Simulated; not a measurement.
# Ho3PRu: a trial structure relaxed

The task: take a trial cell of Ho3PRu to zero force and stress.

Program: an electronic-structure code. Level of theory: DFT PBE, scalar-relativistic, plane waves, PAW; 4f electrons in the core of a trivalent norm-conserving potential. These are calculated values, not measurements.

## (1) Starting point

Symmetry: Pm-3m, No. 221, cubic system. The conventional cell has a = 4.574 Å, b = 4.574 Å, c = 4.574 Å, α = 90.00°, β = 90.00°, γ = 90.00°. Ho (site symmetry 4/mmm) is surrounded by 2 Ru at 2.29 Å and 8 Ho at 3.23 Å and 4 P at 3.23 Å. P (site symmetry m-3m) is surrounded by 12 Ho at 3.23 Å. Ru (site symmetry m-3m) is surrounded by 6 Ho at 2.29 Å.

Coordinates:

```
Ho P Ru
1.0
     4.57352    0.00000    0.00000
     0.00000    4.57352    0.00000
     0.00000    0.00000    4.57352
Ho P Ru
3 1 1
Cartesian
  2.2868 0.0000 0.0000
  0.0000 2.2868 0.0000
  0.0000 0.0000 2.2868
  2.2868 2.2868 2.2868
  0.0000 0.0000 0.0000
```

A structure generator made this guess: species swapped into a database cell of EuHfO3 (Pm-3m, No. 221), with P on the Eu sites, Ru on the Hf sites and Ho on the O sites. The dimensions are guesses.

## (2) The guess as it stands, on a coarse mesh

input.yaml

```yaml
crystal:
  lattice:
    - [4.57351756, 0.0, 0.0]
    - [0.0, 4.57351756, 0.0]
    - [0.0, 0.0, 4.57351756]
  atoms:
    - { symbol: Ho, position: [0.5, 0.0, 0.0] }
    - { symbol: Ho, position: [0.0, 0.5, 0.0] }
    - { symbol: Ho, position: [0.0, 0.0, 0.5] }
    - { symbol: P, position: [0.5, 0.5, 0.5] }
    - { symbol: Ru, position: [0.0, 0.0, 0.0] }
basis:
  ecutwfc: 690
kpoints:
  mp_grid: { grid: [4, 4, 4] }
hamiltonian:
  xc: pbe
  pseudopotentials:
    kind: paw
    paw: { Ho: "pseudopotentials/pbe/nc/lanthanide_3plus/Ho.nc.paw" }
scf:
  occupations: { method: gaussian, width: 0.1 }
  lower_state_search: "off"
output:
  forces: true
  stress: true
  eigenvalues: true
```

Started as:

```
> dft run input.yaml --threads 1 --pin off --max-ram 2560MiB --backend cpu --events-out ev --progress --plain --runs-dir out
```

Standard output:

```text
[... 37 lines left out ...]
SCF 1 converged in 9 iterations: F = -10234.810371 eV  dr2 = 5.21e-9
SCF converged after 9 iterations
Free energy (F): -10234.810371 eV
Harris-Foulkes:  -10234.810371 eV  (|F-HF|=2.64e-9)
Internal energy: -10234.792763 eV  (E = F + TS)
E sigma→0 (E₀):  -10234.801567 eV
Entropy (-TS):   -0.017608 eV (-3.522 meV/atom)
Fermi energy:    15.618731 eV
--- Per-component energies (eV) ---
  E_band       = -378.904702
  E_kinetic    = 1530.874139
  E_local      = -4392.178734  (includes V_loc(G=0)·N_el)
  E_nonlocal   = 430.353395
  E_hartree    = 1612.671144
  E_xc         = -1174.861411
  E_vxc        = -936.211146  (∫ρ·V_xc dr)
  E_paw        = -4035.313985  (= ΣΔE_a)
  E_vpaw       = -237.080866  (= ΣTr[D̂ρ^β])
  E_aug_tail   = 0.000045  (compensation charges beyond the density's cutoff)
  E_ewald      = -4206.337357
  E_smearing   = -0.017608  (= −TS)
  E_closure    = -0.000000  (closes the sum)
  Σ components = -10234.810371   (vs F -10234.810371, Δ=0.00e0)
--- Forces (eV/Å), atoms counted from 1 ---
  atom   1  Ho    -0.00000000    -0.00000000    -0.00000000
  atom   2  Ho     0.00000000     0.00000000    -0.00000000
  atom   3  Ho     0.00000000    -0.00000000     0.00000000
  atom   4  P     -0.00000000    -0.00000000     0.00000000
  atom   5  Ru    -0.00000000     0.00000000    -0.00000000
  max |Σ_I F_I| component: 7.89e-30 eV/Å
--- Stress (GPa, compression-positive) ---
       39.794392      -0.000000       0.000000
       -0.000000      39.794392      -0.000000
        0.000000       0.000000      39.794392
  P = ⅓ Tr σ = 39.7944 GPa (397.944 kbar)
--- Band table (eV; the first three rows and the last of 10) ---
  k-point 0: bands = ["-57.4821", "-33.3818", "-33.2695", "-33.2695", "-27.9601", "-27.9601", "-27.9601", "-8.7231", "-8.7231", "-8.7231", "-8.1202", "-8.1202", "-8.1202", "-7.9355", "-7.9355", "-7.9355", "4.8275", "9.4335", "9.4335", "9.4335", "10.4338", "10.4338", "11.4953", "13.6110", "13.6110", "13.6110", "13.8524", "13.8524", "16.1016", "17.6910", "17.6910", "17.6910", "20.8449"]
  k-point 1: bands = ["-57.4808", "-33.4013", "-33.3204", "-33.2693", "-27.9602", "-27.9602", "-27.8180", "-8.8797", "-8.6660", "-8.6660", "-8.1823", "-8.1674", "-8.1674", "-8.1339", "-7.9742", "-7.9742", "5.1069", "9.4889", "9.9675", "9.9675", "10.4560", "10.6905", "11.7319", "13.0109", "13.3917", "13.3917", "14.5267", "15.2939", "17.2330", "17.3965", "17.6690", "17.6690", "19.7664"]
  k-point 2: bands = ["-57.4795", "-33.4451", "-33.3442", "-33.2691", "-27.9602", "-27.9602", "-27.6772", "-9.1111", "-8.5838", "-8.5838", "-8.3349", "-8.2545", "-8.2545", "-8.1476", "-7.9979", "-7.9979", "5.4319", "9.5464", "10.1203", "10.4766", "10.6093", "10.6093", "11.6559", "13.4010", "13.4010", "15.6226", "15.9208", "16.1605", "16.2195", "16.2195", "17.1054", "17.6553", "18.3527"]
  k-point 9: bands = ["-57.4744", "-33.4442", "-33.4442", "-33.4442", "-27.6777", "-27.6777", "-27.6777", "-9.6030", "-8.8449", "-8.8449", "-8.7284", "-8.7284", "-8.7284", "-7.7809", "-7.7809", "-7.7809", "5.3479", "12.0649", "12.0649", "12.0649", "13.0423", "13.0423", "13.0423", "13.2692", "13.2692", "13.2692", "14.7622", "14.7622", "16.6778", "16.6778", "16.6778", "17.1408", "18.4554"]
```

It took 9.5 s on 1 thread of Intel Xeon at 2.50GHz (Skylake/Cascade Lake), shared host; peak memory 0.41 GiB.

Read-out: pressure 39.8 GPa, largest force 0.00 eV/Å, gap on this mesh none (metal). A guess like this is first relaxed loosely on the coarse mesh.

## (3) Rough relaxation on the coarse mesh

input.yaml: that of step 2 with these lines changed.

```diff
@@ -27 +27,6 @@
   eigenvalues: true
+relax:
+  adjacent_minimum: "off"
+  f_tol: 0.04
+  max_steps: 70
+  cell: { stress_tol: 0.4 }
```

Started as:

```
> dft run input.yaml --threads 1 --pin off --max-ram 2560MiB --backend cpu --events-out ev --progress --plain --runs-dir out
```

Standard output:

```text
Warning: RAYON_NUM_THREADS=1 ignored (pool sized by the plan → 1); use --threads N
Ho: read from a norm-conserving record beside PAW files; such a site has no one-centre terms, and under a hybrid no exact exchange with its core (scaled_semilocal), whatever hamiltonian.pseudopotentials.frozen_core_exchange says
Engine: dft, x86_64-unknown-linux-gnu
Pseudopotentials: kind: paw
Pseudopotential: Ho, nc, valence charge 11, recommended cutoff 680.284656 eV (normal), <dir>
Pseudopotential: P, paw, valence charge 5, recommended cutoff 420 eV (normal), P.paw
Pseudopotential: Ru, paw, valence charge 16, recommended cutoff 420 eV (normal), Ru.paw
Functional definition: PBE
  parameter kappa = 0.804
  parameter beta = 0.06672455060314922
  exchange = pbe_x(kappa = kappa, mu = beta*pi^2/3)
  correlation = pbe_c(beta = beta)
Crystal: 5 atoms, lattice volume = 95.665 Å³
Basis set: ecut = 690 eV, 3887 PW (Γ), exchange–correlation on 80×80×80 points (8 copies of the dense FFT grid, shifted against one another)
Bands: 33, of which v1, the nominal top of the filled ones, is band 27 counted from 1 (26 counted from 0)
Symmetry: 48 space group operations
Space group: Pm-3m (ITA 221), of the structure as read, at distance tolerance 4.6e-5 Å
k-points: 10 of 64
Non-local potential: Ho, projectors of the file, l = 0: 2, l = 1: 2, l = 2: 2, l = 3: 1
Non-local potential: P, projectors of the file, l = 0: 2, l = 1: 2, l = 2: 2
Non-local potential: Ru, projectors of the file, l = 0: 3, l = 1: 2, l = 2: 2, l = 3: 1
PAW form: soft (Blöchl's): semilocal exchange-correlation on the pseudo side does not see the compensation charge
PAW one-centre angular grid: P, 110 points (default); XC on 64 Gauss nodes
PAW one-centre angular grid: Ru, 590 points (default); XC on 64 Gauss nodes
Initial density: superposition of atomic densities (chi_scale 0.1, normalization cell, long waves kept (reshape's long-wave potential 0.00 eV rms))
Initial wavefunctions: pseudopotential atomic-orbital guess
Functional: x = pbe(κ = 0.804, μ = 0.2195149727645171), c = pbe(β = 0.06672455060314922)
SCF iter   1: F=—  HF=-10236.275298 eV  |F-HF|=—  |Δ(HF+E_count)|=         —  Δρ=6.59e-2  dr2=5.20e0  ethr=3.10e-3  ⟨swp⟩=6.7  Hψ=1354  notcnv=0
preconditioner: auto → Kerker (q_TF=auto, 2.480 Å⁻¹)  [metal: Δε(μ)=0.044 eV  Ē_g=5.539 eV  σ=0.100 eV  W_gap=0.24  n_scr=26 (ndim 8)  ℏωp=17.8 eV  f_vac=0.000  D(μ)=5.98/eV (n_scr^D=56)]
SCF iter   2: F=—  HF=-10235.213569 eV  |F-HF|=—  |Δ(HF+E_count)|=    1.06e0  Δρ=2.55e-2  dr2=1.68e0  ethr=3.10e-3  ⟨swp⟩=2.9  Hψ=730  notcnv=0  defer=8
SCF iter   3: F=—  HF=-10234.969279 eV  |F-HF|=—  |Δ(HF+E_count)|=   2.44e-1  Δρ=1.51e-2  dr2=5.25e-1  ethr=3.10e-3  ⟨swp⟩=1.9  Hψ=355  notcnv=0  defer=8
SCF iter   4: F=—  HF=-10234.814260 eV  |F-HF|=—  |Δ(HF+E_count)|=   1.55e-1  Δρ=3.51e-3  dr2=2.04e-2  ethr=9.72e-4  ⟨swp⟩=3.7  Hψ=640  notcnv=0  defer=10
SCF iter   5: F=—  HF=-10234.810471 eV  |F-HF|=—  |Δ(HF+E_count)|=   3.79e-3  Δρ=1.03e-3  dr2=1.22e-3  ethr=3.77e-5  ⟨swp⟩=2.4  Hψ=523  notcnv=0  defer=9
SCF iter   6: F=—  HF=-10234.810377 eV  |F-HF|=—  |Δ(HF+E_count)|=   9.44e-5  Δρ=2.87e-4  dr2=1.35e-4  ethr=2.26e-6  ⟨swp⟩=2.0  Hψ=495  notcnv=0  defer=9
SCF iter   7: F=—  HF=-10234.810363 eV  |F-HF|=—  |Δ(HF+E_count)|=   1.37e-5  Δρ=4.16e-5  dr2=2.21e-6  ethr=2.50e-7  ⟨swp⟩=2.2  Hψ=506  notcnv=0  defer=9
SCF iter   8: F=—  HF=-10234.810371 eV  |F-HF|=—  |Δ(HF+E_count)|=   7.68e-6  Δρ=1.01e-5  dr2=1.20e-7  ethr=4.08e-9  ⟨swp⟩=2.0  Hψ=543  notcnv=0  defer=9
SCF iter   9: F=-10234.810371 eV  HF=-10234.810371 eV  |F-HF|=4.08e-9  |Δ(HF+E_count)|=   6.59e-9  Δρ=2.24e-6  dr2=6.73e-9  ethr=1.85e-10  ⟨swp⟩=12.5  Hψ=1727  notcnv=0
SCF 1 converged in 9 iterations: F = -10234.810371 eV  dr2 = 6.73e-9
relax step   1: F+E_penalty+E_count = -10234.81037106 eV  Δ(F+E_penalty+E_count) = +0.000e0 eV  max|allowed force component| = 7.899e-29 eV/Å  Δτ_max = 0.0000 Å  P = +39.794 GPa  Ω = 95.665 Å³  (9 SCF iters, dr2 threshold 1.00e-7 eV, accepted)
Crystal: 5 atoms, lattice volume = 110.349 Å³
Basis set: ecut = 690 eV, 4553 PW (Γ), exchange–correlation on 80×80×80 points (8 copies of the dense FFT grid, shifted against one another)
Initial density: handed on by an earlier stage of this run
Initial wavefunctions: those handed on with the density
iter 1 solved again at ethr=4.92e-4 eV; its pass at ethr=3.10e-3 eV (dr2=2.66e-1 eV) is discarded
SCF iter   1: F=—  HF=-10237.477313 eV  |F-HF|=—  |Δ(HF+E_count)|=         —  Δρ=1.01e-2  dr2=2.66e-1  ethr=4.92e-4  ⟨swp⟩=1.7  Hψ=2197  notcnv=0
preconditioner: auto → Resta (q_TF=auto, 2.422 Å⁻¹)  ε∞=11.4  [insulator: Δε(μ)=0.204 eV  Ē_g=5.138 eV  σ=0.100 eV  W_gap=0.52  n_scr=26 (ndim 8)  ℏωp=16.6 eV  f_vac=0.000  D(μ)=6.96/eV (n_scr^D=80)  ε∞_Penn≈11.4]
SCF iter   2: F=—  HF=-10237.430201 eV  |F-HF|=—  |Δ(HF+E_count)|=   4.71e-2  Δρ=5.24e-3  dr2=7.07e-2  ethr=4.92e-4  ⟨swp⟩=2.0  Hψ=407  notcnv=0
preconditioner: auto → Kerker (q_TF=auto, 2.422 Å⁻¹)  [metal: Δε(μ)=0.019 eV  Ē_g=5.102 eV  σ=0.100 eV  W_gap=0.11  n_scr=26 (ndim 8)  ℏωp=16.6 eV  f_vac=0.000  D(μ)=7.11/eV (n_scr^D=80)]
SCF iter   3: F=—  HF=-10237.415310 eV  |F-HF|=—  |Δ(HF+E_count)|=   1.49e-2  Δρ=1.02e-3  dr2=1.30e-3  ethr=1.31e-4  ⟨swp⟩=2.2  Hψ=498  notcnv=0
SCF iter   4: F=—  HF=-10237.415137 eV  |F-HF|=—  |Δ(HF+E_count)|=   1.73e-4  Δρ=3.03e-4  dr2=1.88e-4  ethr=2.41e-6  ⟨swp⟩=2.0  Hψ=627  notcnv=0
SCF iter   5: F=—  HF=-10237.415125 eV  |F-HF|=—  |Δ(HF+E_count)|=   1.21e-5  Δρ=9.00e-5  dr2=8.79e-6  ethr=3.48e-7  ⟨swp⟩=2.0  Hψ=448  notcnv=0
SCF iter   6: F=-10237.415126 eV  HF=-10237.415126 eV  |F-HF|=1.31e-8  |Δ(HF+E_count)|=   7.46e-7  Δρ=1.35e-5  dr2=1.50e-7  ethr=9.26e-10  ⟨swp⟩=8.5  Hψ=2013  notcnv=0
SCF 2 converged in 6 iterations: F = -10237.415126 eV  dr2 = 1.50e-7
relax step   2: F+E_penalty+E_count = -10237.41512598 eV  Δ(F+E_penalty+E_count) = -2.605e0 eV  max|allowed force component| = 2.840e-30 eV/Å  Δτ_max = 0.0000 Å  P = +19.798 GPa  Ω = 110.349 Å³  energy of the carried Pulay correction = -9.110e-4 eV  (6 SCF iters, dr2 threshold 5.00e-7 eV, accepted)
Crystal: 5 atoms, lattice volume = 126.463 Å³
Basis set: ecut = 690 eV, 5185 PW (Γ), exchange–correlation on 80×80×80 points (8 copies of the dense FFT grid, shifted against one another)
iter 1 solved again at ethr=4.89e-4 eV; its pass at ethr=3.10e-3 eV (dr2=2.64e-1 eV) is discarded
SCF iter   1: F=—  HF=-10238.747203 eV  |F-HF|=—  |Δ(HF+E_count)|=         —  Δρ=8.31e-3  dr2=2.63e-1  ethr=4.89e-4  ⟨swp⟩=1.1  Hψ=2133  notcnv=0
preconditioner: auto → Kerker (q_TF=auto, 2.368 Å⁻¹)  [metal: Δε(μ)=0.025 eV  Ē_g=4.609 eV  σ=0.100 eV  W_gap=0.14  n_scr=26 (ndim 8)  ℏωp=15.5 eV  f_vac=0.000  D(μ)=5.52/eV (n_scr^D=56)]
SCF iter   2: F=—  HF=-10238.704772 eV  |F-HF|=—  |Δ(HF+E_count)|=   4.24e-2  Δρ=4.21e-3  dr2=7.11e-2  ethr=4.87e-4  ⟨swp⟩=2.0  Hψ=397  notcnv=0
SCF iter   3: F=—  HF=-10238.689765 eV  |F-HF|=—  |Δ(HF+E_count)|=   1.50e-2  Δρ=1.25e-3  dr2=3.58e-3  ethr=1.32e-4  ⟨swp⟩=2.1  Hψ=500  notcnv=0
SCF iter   4: F=—  HF=-10238.689259 eV  |F-HF|=—  |Δ(HF+E_count)|=   5.06e-4  Δρ=9.50e-4  dr2=2.10e-3  ethr=6.63e-6  ⟨swp⟩=2.1  Hψ=605  notcnv=0
SCF iter   5: F=—  HF=-10238.688995 eV  |F-HF|=—  |Δ(HF+E_count)|=   2.64e-4  Δρ=2.26e-4  dr2=6.92e-5  ethr=3.90e-6  ⟨swp⟩=2.0  Hψ=469  notcnv=0
SCF iter   6: F=—  HF=-10238.688951 eV  |F-HF|=—  |Δ(HF+E_count)|=   4.45e-5  Δρ=4.55e-5  dr2=3.68e-6  ethr=1.28e-7  ⟨swp⟩=2.0  Hψ=570  notcnv=0
SCF iter   7: F=-10238.688951 eV  HF=-10238.688951 eV  |F-HF|=2.23e-8  |Δ(HF+E_count)|=   5.38e-7  Δρ=9.27e-6  dr2=1.31e-7  ethr=9.26e-10  ⟨swp⟩=12.3  Hψ=1815  notcnv=0
SCF 3 converged in 7 iterations: F = -10238.688951 eV  dr2 = 1.31e-7
relax step   3: F+E_penalty+E_count = -10238.68895124 eV  Δ(F+E_penalty+E_count) = -1.274e0 eV  max|allowed force component| = 1.102e-29 eV/Å  Δτ_max = 0.0000 Å  P = +6.077 GPa  Ω = 126.463 Å³  energy of the carried Pulay correction = -1.774e-3 eV  (7 SCF iters, dr2 threshold 5.00e-7 eV, accepted)
[... 13 lines left out ...]
relax step   4: F+E_penalty+E_count = -10238.87148705 eV  Δ(F+E_penalty+E_count) = -1.825e-1 eV  max|allowed force component| = 2.219e-30 eV/Å  Δτ_max = 0.0000 Å  P = +0.890 GPa  Ω = 135.190 Å³  energy of the carried Pulay correction = -2.191e-3 eV  (8 SCF iters, dr2 threshold 5.00e-7 eV, accepted)
[... 11 lines left out ...]
relax step   5: F+E_penalty+E_count = -10238.87631868 eV  Δ(F+E_penalty+E_count) = -4.832e-3 eV  max|allowed force component| = 6.955e-30 eV/Å  Δτ_max = 0.0000 Å  P = +0.005 GPa  Ω = 136.965 Å³  energy of the carried Pulay correction = -2.273e-3 eV  (6 SCF iters, dr2 threshold 5.00e-7 eV, accepted)
[... 11 lines left out ...]
relax step   6: F+E_penalty+E_count = -10238.93512791 eV  Δ(F+E_penalty+E_count) = -5.881e-2 eV  max|allowed force component| = 1.065e-30 eV/Å  Δτ_max = 0.0000 Å  P = +0.661 GPa  Ω = 136.965 Å³  stress off target by 6.61e-1 GPa  SCF on the basis re-selected at this cell (its energy is not comparable with the rows above)  (6 SCF iters)
[... 12 lines left out ...]
relax step   7: F+E_penalty+E_count = -10238.93812231 eV  Δ(F+E_penalty+E_count) = -2.994e-3 eV  max|allowed force component| = 5.101e-30 eV/Å  Δτ_max = 0.0000 Å  P = +0.057 GPa  Ω = 138.340 Å³  energy of the carried Pulay correction = -5.842e-5 eV  (6 SCF iters, dr2 threshold 5.00e-7 eV, accepted)
iter 1 solved again at ethr=2.95e-7 eV; its pass at ethr=3.10e-3 eV (dr2=1.59e-4 eV) is discarded
SCF iter   1: F=—  HF=-10238.938217 eV  |F-HF|=—  |Δ(HF+E_count)|=         —  Δρ=3.39e-5  dr2=4.42e-8  ethr=2.95e-7  ⟨swp⟩=5.0  Hψ=2678  notcnv=0
eigensolver tolerance schedule: the retry pair's looser diagonalisation over-reported the residual by 3605.93 of it (diagonalisation noise at 0.52 of the residual, at the tolerance the schedule requests for it); recorded, not acted on — ethr = c·dr2/N_el stays at c = 1.0e-1
preconditioner: auto → Kerker (q_TF=auto, 2.332 Å⁻¹)  [metal: Δε(μ)=0.012 eV  Ē_g=4.257 eV  σ=0.100 eV  W_gap=0.07  n_scr=26 (ndim 8)  ℏωp=14.8 eV  f_vac=0.000  D(μ)=6.19/eV (n_scr^D=56)]
SCF iter   2: F=—  HF=-10238.938167 eV  |F-HF|=—  |Δ(HF+E_count)|=   4.97e-5  Δρ=1.72e-5  dr2=1.74e-8  ethr=8.18e-11  ⟨swp⟩=4.5  Hψ=975  notcnv=0
SCF iter   3: F=—  HF=-10238.938172 eV  |F-HF|=—  |Δ(HF+E_count)|=   4.81e-6  Δρ=5.43e-6  dr2=6.71e-9  ethr=3.22e-11  ⟨swp⟩=2.0  Hψ=412  notcnv=0
SCF iter   4: F=-10238.938173 eV  HF=-10238.938173 eV  |F-HF|=7.78e-9  |Δ(HF+E_count)|=   4.76e-7  Δρ=9.44e-7  dr2=8.61e-10  ethr=5.93e-12  ⟨swp⟩=11.7  Hψ=1701  notcnv=0
SCF 8 converged in 4 iterations: F = -10238.938173 eV  dr2 = 8.61e-10
relax step   8: F+E_penalty+E_count = -10238.93817260 eV  Δ(F+E_penalty+E_count) = -5.029e-5 eV  max|allowed force component| = 3.688e-30 eV/Å  Δτ_max = 0.0000 Å  P = +0.057 GPa  Ω = 138.340 Å³  stress off target by 5.68e-2 GPa  SCF on the basis re-selected at this cell (its energy is not comparable with the rows above)  (4 SCF iters)
basis re-selected at this cell: Δ(F+E_penalty+E_count) = -5.029e-5 eV, ΔP = +0.000 GPa vs the last step (what re-selecting the basis moved, of the pressure what is left beyond the Pulay correction that the steps carried, after the strain that the cell walked since its last selection, with what the two solves' SCF thresholds leave and, on support functions, any second-order correction that the steps lacked; it is no measure of the basis error at this ecutwfc). This SCF's stress stands 5.68e-2 GPa from its target on what of the cell is left free (relax.cell.stress_tol is 4.00e-1 GPa) and its largest allowed force component is 3.69e-30 eV/Å (relax.f_tol is 4.00e-2 eV/Å): within both
SCF converged after 4 iterations
Free energy (F): -10238.938173 eV
Harris-Foulkes:  -10238.938173 eV  (|F-HF|=7.78e-9)
Internal energy: -10238.907209 eV  (E = F + TS)
E sigma→0 (E₀):  -10238.922691 eV
Entropy (-TS):   -0.030964 eV (-6.193 meV/atom)
Fermi energy:    9.888639 eV
--- Per-component energies (eV) ---
  E_band       = -656.645212
  E_kinetic    = 1476.070814
  E_local      = -5048.448258  (includes V_loc(G=0)·N_el)
  E_nonlocal   = 423.845427
  E_hartree    = 1818.299128
  E_xc         = -1156.480845
  E_vxc        = -911.293283  (∫ρ·V_xc dr)
  E_paw        = -4032.516933  (= ΣΔE_a)
  E_vpaw       = -233.419541  (= ΣTr[D̂ρ^β])
  E_aug_tail   = 0.000043  (compensation charges beyond the density's cutoff)
  E_ewald      = -3719.676584
  E_smearing   = -0.030964  (= −TS)
  E_closure    = 0.000000  (closes the sum)
  Σ components = -10238.938173   (vs F -10238.938173, Δ=0.00e0)
--- Forces (eV/Å), atoms counted from 1 ---
  atom   1  Ho     0.00000000    -0.00000000     0.00000000
  atom   2  Ho    -0.00000000     0.00000000     0.00000000
  atom   3  Ho    -0.00000000     0.00000000     0.00000000
  atom   4  P     -0.00000000     0.00000000    -0.00000000
  atom   5  Ru     0.00000000     0.00000000     0.00000000
  max |Σ_I F_I| component: 7.86e-30 eV/Å
--- Stress (GPa, compression-positive) ---
        0.056778      -0.000000       0.000000
       -0.000000       0.056778       0.000000
        0.000000       0.000000       0.056778
  P = ⅓ Tr σ = 0.0568 GPa (0.568 kbar)
--- Band table (eV; the first three rows and the last of 10) ---
  k-point 0: bands = ["-61.8460", "-39.5463", "-39.5204", "-39.5204", "-32.0191", "-32.0191", "-32.0191", "-14.4987", "-14.4987", "-14.4987", "-14.3736", "-14.3736", "-14.3736", "-14.1884", "-14.1884", "-14.1884", "0.5519", "5.6470", "6.4513", "6.4513", "6.4513", "6.7504", "6.7504", "8.5206", "8.5206", "8.5206", "9.2631", "9.2631", "9.8429", "12.0816", "12.0816", "12.0816", "13.7772"]
  k-point 1: bands = ["-61.8459", "-39.5447", "-39.5271", "-39.5204", "-32.0191", "-32.0191", "-32.0030", "-14.4860", "-14.4785", "-14.4785", "-14.3828", "-14.3828", "-14.3757", "-14.2797", "-14.2028", "-14.2028", "0.6571", "5.6592", "6.4910", "6.6946", "6.6946", "6.7810", "7.3546", "7.7497", "8.5302", "8.5302", "9.6930", "9.8889", "10.7590", "11.6086", "11.6086", "11.9523", "12.8655"]
  k-point 2: bands = ["-61.8458", "-39.5392", "-39.5377", "-39.5204", "-32.0191", "-32.0191", "-31.9869", "-14.4477", "-14.4477", "-14.4257", "-14.4175", "-14.4022", "-14.4022", "-14.3779", "-14.2176", "-14.2176", "0.7700", "5.4568", "6.5321", "6.8091", "6.9455", "6.9455", "7.4575", "8.7322", "8.7322", "9.1835", "9.3654", "10.4211", "10.5882", "10.5882", "11.6417", "11.8123", "11.8884"]
  k-point 9: bands = ["-61.8455", "-39.5391", "-39.5391", "-39.5391", "-31.9868", "-31.9868", "-31.9868", "-14.6347", "-14.5357", "-14.5357", "-14.5357", "-14.3041", "-14.3041", "-14.2726", "-14.2726", "-14.2726", "0.8324", "7.4161", "7.4161", "7.4161", "7.9877", "7.9877", "7.9877", "8.7673", "8.7673", "8.7673", "9.0937", "9.0937", "10.1679", "11.0459", "11.3643", "11.3643", "11.3643"]
--- Relaxed structure (6 steps of the walk, 6 accepted, 2 SCFs on fresh bases) ---
  F+E_penalty+E_count = -10238.93817260 eV   max|allowed force component| = 3.688e-30 eV/Å   (the final SCF, on the basis selected at the relaxed cell)
  cell:  # Å, volume = 138.3400 Å³
    - [5.171889901817339, 3.627168061929294e-33, -3.0172902462066694e-33]
    - [4.140749380432557e-33, 5.171889901817339, 2.5679065925163143e-34]
    - [-1.9901276092001435e-33, 2.5679065925163143e-34, 5.171889901817339]
  atoms:
    - { symbol: Ho, position: [0.5, -6.6815286155677285e-34, 5.053256936145879e-35] }
    - { symbol: Ho, position: [4.772520439692243e-34, 0.5, 5.05325693614397e-35] }
    - { symbol: Ho, position: [5.614729929057816e-35, -1.6282716794242732e-34, 0.5] }
    - { symbol: P, position: [0.5, 0.5, 0.5] }
    - { symbol: Ru, position: [-1.4036824822629314e-34, 1.0443397668030995e-33, -8.983567886479164e-35] }
```

Wall time 98 s (1 thread of Intel Xeon at 2.50GHz (Skylake/Cascade Lake), shared host); peak memory 0.49 GiB.

The steps of the relaxation:

```csv
step,E - E(step 1) (eV/cell),largest force component (eV/Å),pressure (GPa),volume (Å³)
1,0.0000,0.0000,39.79,95.66
2,-2.6048,0.0000,19.80,110.35
3,-3.8786,0.0000,6.08,126.46
4,-4.0611,0.0000,0.89,135.19
5,-4.0659,0.0000,0.00,136.97
6,-4.1248,0.0000,0.66,136.97
7,-4.1278,0.0000,0.06,138.34
8,-4.1278,0.0000,0.06,138.34
```

Step 1 is the start. Steps 6, 8 each repeat the geometry before them on a plane-wave basis chosen anew, so the energy can jump there without any move.

|  | before | after | change |
| --- | --- | --- | --- |
| a (Å) | 4.574 | 5.172 | +13.1 % |
| b (Å) | 4.574 | 5.172 | +13.1 % |
| c (Å) | 4.574 | 5.172 | +13.1 % |
| volume (Å³/atom) | 19.13 | 27.67 | +44.6 % |
| shortest distance (Å) | 2.287 | 2.586 | +13.1 % |
| space group (0.01 Å) | Pm-3m | Pm-3m | same |

The run keeps the 48 symmetry operations of the start, so it could not have lowered the symmetry.

[end of part 1 of 2]
